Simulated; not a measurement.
The system is NbAu2.

```xyz
3
Lattice="4.6100 0.0000 0.0000 -2.3050 3.9924 0.0000 0.0000 0.0000 2.7200" Properties=species:S:1:pos:R:3 pbc="T T T"
Au    2.3050    1.3308    1.3600
Au    0.0000    2.6616    1.3600
Nb    0.0000    0.0000    0.0000
```

| Quantity | Value |
| --- | --- |
| Program | unnamed code |
| Task | relaxation of cell and atoms |
| Functional | r2SCAN |
| Dispersion | D3(BJ)-ATM |
| Potentials or basis | built-in PAW |
| Cutoff | 500 eV (not typed: the program's choice for these potentials) |
| k mesh | 7 × 7 × 10 |
| Occupations | fermi-dirac, width 0.05 eV |
| Spin | no spin polarisation |

At the start: volume 16.69 Å³/atom.

Task: How do energy, volume and symmetry change on relaxing?

Result: It ends after 5 steps and the volume is 17.07 Å³/atom (+2.3 %); space group P6/mmm (No. 191, to 0.05 Å).

The path:
```
step  energy change (eV)  largest force (eV/Å)  volume (Å³)
   1              0.0000                0.0000        50.06
   2             -0.0167                0.0000        51.35
   3             -0.0170                0.0000        51.22
   4             -0.0170                0.0000        51.22
   5             -0.0177                0.0000        51.22
```

Final structure:
```yaml
crystal:
  lattice:
    - [4.65181, 0.00000, 0.00000]
    - [-2.32590, 4.02858, 0.00000]
    - [0.00000, 0.00000, 2.73298]
  atoms:
    - { symbol: Au, position: [0.66667, 0.33333, 0.50000] }
    - { symbol: Au, position: [0.33333, 0.66667, 0.50000] }
    - { symbol: Nb, position: [0.00000, 0.00000, 0.00000] }
```

Caveat: the plane-wave basis is chosen anew once the cell has moved, so the energies of steps on either side of that aren't comparable; pairwise dispersion overbinds metals, which lowers pressure and volume; the PAW data sets come from PBE, with cores solved anew for the run's functional, which leaves a small shift of forces and pressure.

The run behind this (3 atoms in its input) took 32 s of wall time on 2 threads of Arm Neoverse V1, with a peak memory of 0.51 GiB. Launch command: `dft run input.yaml --threads 2 --pin off --max-ram 5632MiB --backend cpu --events-out ev --progress --plain --runs-dir out`. The host was shared, and the program was a development build.
